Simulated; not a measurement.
# NaCu3O4: single points about a listed cell, part 3 of 3

A set of self-consistent runs on NaCu3O4 under further strains and shifts, swapped elements, to map its energy surface near the listed cell.

DFT PBEsol, scalar-relativistic, plane waves, PAW. Earlier steps stand in the parts before.

## Step 6: Substitution of an element, cell strained: Cu → Cr

input.yaml

```yaml
crystal:
  lattice:
    - [2.9609100192, -5.777126807, 0.0]
    - [2.9609100192, 5.777126807, 0.0]
    - [0.0, 0.0, 3.6140356685]
  atoms:
    - { symbol: Na, position: [0.0, 0.0, 0.5] }
    - { symbol: Cr, position: [0.2300592667, 0.7699407333, 0.0], spin: 2.28 }
    - { symbol: Cr, position: [0.7699407333, 0.2300592667, 0.0], spin: 2.28 }
    - { symbol: Cr, position: [0.5, 0.5, 0.0], spin: 3.79 }
    - { symbol: O, position: [0.3761137495, 0.093658869, 0.0] }
    - { symbol: O, position: [0.906341131, 0.6238862505, 0.0] }
    - { symbol: O, position: [0.093658869, 0.3761137495, 0.0] }
    - { symbol: O, position: [0.6238862505, 0.906341131, 0.0] }
basis:
  ecutwfc: 420
kpoints:
  mp_grid: { grid: [8, 8, 10] }
hamiltonian:
  xc: pbesol
scf:
  occupations: { method: gaussian, width: 0.1 }
output:
  forces: true
  stress: true
  eigenvalues: true
  populations: true
magnetization:
  spin_polarized: true
```

Command:

```
$ dft run input.yaml --threads 1 --pin off --max-ram 2560MiB --backend cpu --events-out ev --progress --plain --runs-dir out
```

Log:

```text
Warning: RAYON_NUM_THREADS=1 ignored (pool sized by the plan → 1); use --threads N
Engine: dft, aarch64-unknown-linux-gnu
Pseudopotentials: kind: paw
Pseudopotential: Na, paw, valence charge 9, recommended cutoff 420 eV (normal), Na.paw
Pseudopotential: Cr, paw, valence charge 14, recommended cutoff 420 eV (normal), Cr.paw
Pseudopotential: O, paw, valence charge 6, recommended cutoff 420 eV (normal), O.paw
Functional definition: PBEsol
  exchange = pbesol_x
  correlation = pbesol_c
Crystal: 8 atoms, lattice volume = 123.640 Å³
Basis set: ecut = 420 eV, 2411 PW (Γ), exchange–correlation on 90×90×50 points (8 copies of the dense FFT grid, shifted against one another)
Bands: 51, of which v1, the nominal top of the filled ones, is band 38 counted from 1 (37 counted from 0)
Symmetry: 8 space group operations
Space group: Cmmm (ITA 65), of the structure as read, at distance tolerance 5.0e-5 Å
Magnetic group: BNS 65.481 (UNI 579), of the structure as read, at distance tolerance 5.0e-5 Å
k-points: 126 of 640
Non-local potential: Na, projectors of the file, l = 0: 3, l = 1: 2, l = 2: 1
Non-local potential: Cr, projectors of the file, l = 0: 3, l = 1: 2, l = 2: 3, l = 3: 1
Non-local potential: O, projectors of the file, l = 0: 2, l = 1: 2, l = 2: 1
PAW form: soft (Blöchl's): semilocal exchange-correlation on the pseudo side does not see the compensation charge
PAW frozen core: Na, regenerated for the run's functional, and the local potential with it (the file was generated under x = pbe(κ = 0.804, μ = 0.2195149727645171), c = pbe(β = 0.06672455060314922))
PAW frozen core: Cr, regenerated for the run's functional, and the local potential with it (the file was generated under x = pbe(κ = 0.804, μ = 0.2195149727645171), c = pbe(β = 0.06672455060314922))
PAW frozen core: O, regenerated for the run's functional, and the local potential with it (the file was generated under x = pbe(κ = 0.804, μ = 0.2195149727645171), c = pbe(β = 0.06672455060314922))
PAW one-centre angular grid: Na, 110 points (default); XC on 64 Gauss nodes
PAW one-centre angular grid: Cr, 590 points (default); XC on 64 Gauss nodes
PAW one-centre angular grid: O, 110 points (default); XC on 64 Gauss nodes
Initial density: superposition of atomic densities (chi_scale 0.1, normalization cell, long waves kept (reshape's long-wave potential 0.09 eV rms))
Starting moments: Σ|m| = 8.35 μB on 3 of 8 sites
Initial wavefunctions: pseudopotential atomic-orbital guess
Functional: x = pbesol(κ = 0.804, μ = 0.12345679012345678), c = pbesol(β = 0.046)
SCF iter   1: F=—  HF=-13766.799334 eV  |F-HF|=—  |Δ(HF+E_count)|=         —  Δρ=6.91e-2 (↑6.91e-2 ↓4.03e-2)  dr2=7.06e0  dr2_m=1.91e0  M=9.359 μB ∫|m|=9.583 μB  β_m=0.30  ethr=3.10e-3  ⟨swp⟩=6.0  Hψ=43417  notcnv=0
Mixer restart at iter 1: flushing history
preconditioner: auto → Kerker (q_TF=auto, 2.510 Å⁻¹)  [metal: Δε(μ)=0.000 eV  Ē_g=9.049 eV  σ=0.100 eV  W_gap=0.00  n_scr=32 (ndim 8)  ℏωp=21.9 eV  f_vac=0.002  D(μ)=6.62/eV (n_scr^D=64)]
spin=Collinear: Kerker preconditioning applied to the charge; magnetization (m = ρ↑ − ρ↓) channel mixes plain (no charge-response kernel on spin).
SCF iter   2: F=—  HF=-13765.340389 eV  |F-HF|=—  |Δ(HF+E_count)|=    1.46e0  Δρ=3.73e-2 (↑3.73e-2 ↓3.39e-2)  dr2=1.38e0  dr2_m=1.07e0  M=9.882 μB ∫|m|=10.106 μB  β_m=0.44  ethr=3.10e-3  ⟨swp⟩=2.3  Hψ=23380  notcnv=0  defer=870
SCF iter   3: F=—  HF=-13764.937352 eV  |F-HF|=—  |Δ(HF+E_count)|=   4.03e-1  Δρ=2.02e-2 (↑2.02e-2 ↓1.88e-2)  dr2=3.54e-1  dr2_m=3.56e-1  M=10.194 μB ∫|m|=10.436 μB  β_m=0.68  ethr=1.83e-3  ⟨swp⟩=2.1  Hψ=22735  notcnv=0  defer=827
SCF iter   4: F=—  HF=-13764.958211 eV  |F-HF|=—  |Δ(HF+E_count)|=   2.09e-2  Δρ=1.13e-2 (↑1.13e-2 ↓3.21e-3)  dr2=2.74e-1  dr2_m=3.86e-2  M=10.354 μB ∫|m|=10.619 μB  β_m=0.80  ethr=4.71e-4  ⟨swp⟩=2.2  Hψ=22333  notcnv=0  defer=820
SCF iter   5: F=—  HF=-13764.939557 eV  |F-HF|=—  |Δ(HF+E_count)|=   1.87e-2  Δρ=4.20e-3 (↑4.20e-3 ↓3.14e-3)  dr2=5.30e-2  dr2_m=7.29e-3  M=10.395 μB ∫|m|=10.668 μB  β_m=0.74  ethr=3.65e-4  ⟨swp⟩=2.4  Hψ=19994  notcnv=0  defer=823
SCF iter   6: F=—  HF=-13764.931066 eV  |F-HF|=—  |Δ(HF+E_count)|=   8.49e-3  Δρ=4.23e-3 (↑4.23e-3 ↓1.24e-3)  dr2=3.04e-2  dr2_m=5.81e-3  M=10.398 μB ∫|m|=10.683 μB  β_m=0.87  ethr=7.07e-5  ⟨swp⟩=2.1  Hψ=17875  notcnv=0  defer=817
SCF iter   7: F=—  HF=-13764.934291 eV  |F-HF|=—  |Δ(HF+E_count)|=   3.23e-3  Δρ=2.35e-3 (↑2.35e-3 ↓8.26e-4)  dr2=1.39e-2  dr2_m=1.64e-3  M=10.410 μB ∫|m|=10.697 μB  β_m=0.87  ethr=4.05e-5  ⟨swp⟩=2.0  Hψ=20500  notcnv=0  defer=819
SCF iter   8: F=—  HF=-13764.932515 eV  |F-HF|=—  |Δ(HF+E_count)|=   1.78e-3  Δρ=8.21e-4 (↑8.21e-4 ↓5.11e-4)  dr2=3.44e-3  dr2_m=1.90e-4  M=10.416 μB ∫|m|=10.707 μB  β_m=0.93  ethr=1.86e-5  ⟨swp⟩=2.5  Hψ=21251  notcnv=0  defer=818
SCF iter   9: F=—  HF=-13764.932172 eV  |F-HF|=—  |Δ(HF+E_count)|=   3.44e-4  Δρ=6.89e-4 (↑6.89e-4 ↓2.24e-4)  dr2=9.55e-4  dr2_m=1.33e-4  M=10.409 μB ∫|m|=10.699 μB  β_m=0.88  ethr=4.59e-6  ⟨swp⟩=2.0  Hψ=20802  notcnv=0  defer=815
SCF iter  10: F=—  HF=-13764.931993 eV  |F-HF|=—  |Δ(HF+E_count)|=   1.79e-4  Δρ=1.34e-4 (↑1.34e-4 ↓1.05e-4)  dr2=9.31e-5  dr2_m=4.72e-6  M=10.415 μB ∫|m|=10.705 μB  β_m=0.94  ethr=1.27e-6  ⟨swp⟩=2.0  Hψ=19626  notcnv=0  defer=816
SCF iter  11: F=—  HF=-13764.932083 eV  |F-HF|=—  |Δ(HF+E_count)|=   9.02e-5  Δρ=1.07e-4 (↑1.07e-4 ↓5.37e-5)  dr2=3.64e-5  dr2_m=3.24e-6  M=10.414 μB ∫|m|=10.704 μB  β_m=0.97  ethr=1.24e-7  ⟨swp⟩=2.0  Hψ=21188  notcnv=0  defer=816
SCF iter  12: F=—  HF=-13764.932095 eV  |F-HF|=—  |Δ(HF+E_count)|=   1.14e-5  Δρ=4.85e-5 (↑4.85e-5 ↓1.68e-5)  dr2=5.09e-6  dr2_m=6.82e-7  M=10.414 μB ∫|m|=10.704 μB  β_m=0.98  ethr=4.85e-8  ⟨swp⟩=2.0  Hψ=19981  notcnv=0  defer=816
SCF iter  13: F=—  HF=-13764.932096 eV  |F-HF|=—  |Δ(HF+E_count)|=   9.33e-7  Δρ=3.69e-5 (↑3.69e-5 ↓5.34e-6)  dr2=2.21e-6  dr2_m=3.75e-7  M=10.414 μB ∫|m|=10.703 μB  β_m=0.92  ethr=6.78e-9  ⟨swp⟩=2.0  Hψ=19786  notcnv=0  defer=816
SCF iter  14: F=—  HF=-13764.932096 eV  |F-HF|=—  |Δ(HF+E_count)|=   1.04e-8  Δρ=6.97e-6 (↑6.97e-6 ↓2.55e-6)  dr2=1.36e-7  dr2_m=1.17e-8  M=10.414 μB ∫|m|=10.703 μB  β_m=0.96  ethr=2.95e-9  ⟨swp⟩=1.7  Hψ=13976  notcnv=0  defer=816
SCF iter  15: F=—  HF=-13764.932096 eV  |F-HF|=—  |Δ(HF+E_count)|=   3.20e-8  Δρ=1.70e-6 (↑1.70e-6 ↓9.26e-7)  dr2=1.01e-8  dr2_m=5.29e-10  M=10.414 μB ∫|m|=10.703 μB  β_m=0.93  ethr=1.81e-10  ⟨swp⟩=2.1  Hψ=15915  notcnv=0  defer=816
```

Wall time 4.4 min (1 thread of Arm Neoverse N1, shared host).

It was stopped at the time limit.

## Step 7: All points side by side

The summary covers parts 1 to 3.

| step | case | energy (meV/atom) | pressure (GPa) | largest force (eV/Å) | gap on the mesh (eV) |
| --- | --- | --- | --- | --- | --- |
|  | listed cell, run earlier | 0 | -5.7 | 0.38 | 0.00 |
| 3 | one element swapped, cell strained: O → Te | n/a | 14.8 | 4.58 | 0.00 |
| 4 | a distortion of lower symmetry | +37.4 | -6.2 | 0.72 | 0.00 |
| 6 | substitution of an element, cell strained: Cu → Cr | timeout |  |  |  |

Energies are counted from the listed cell, with the smearing taken to zero. Other atoms or functionals have another zero of energy (n/a). A gap of 0.00 means none on the mesh at this level.

What this shows: At the listed geometry the pressure is -5.7 GPa and the largest force 0.38 eV/Å: not this functional's equilibrium. The comparable points lie above the listed cell. The runs treat Te without spin-orbit coupling. 
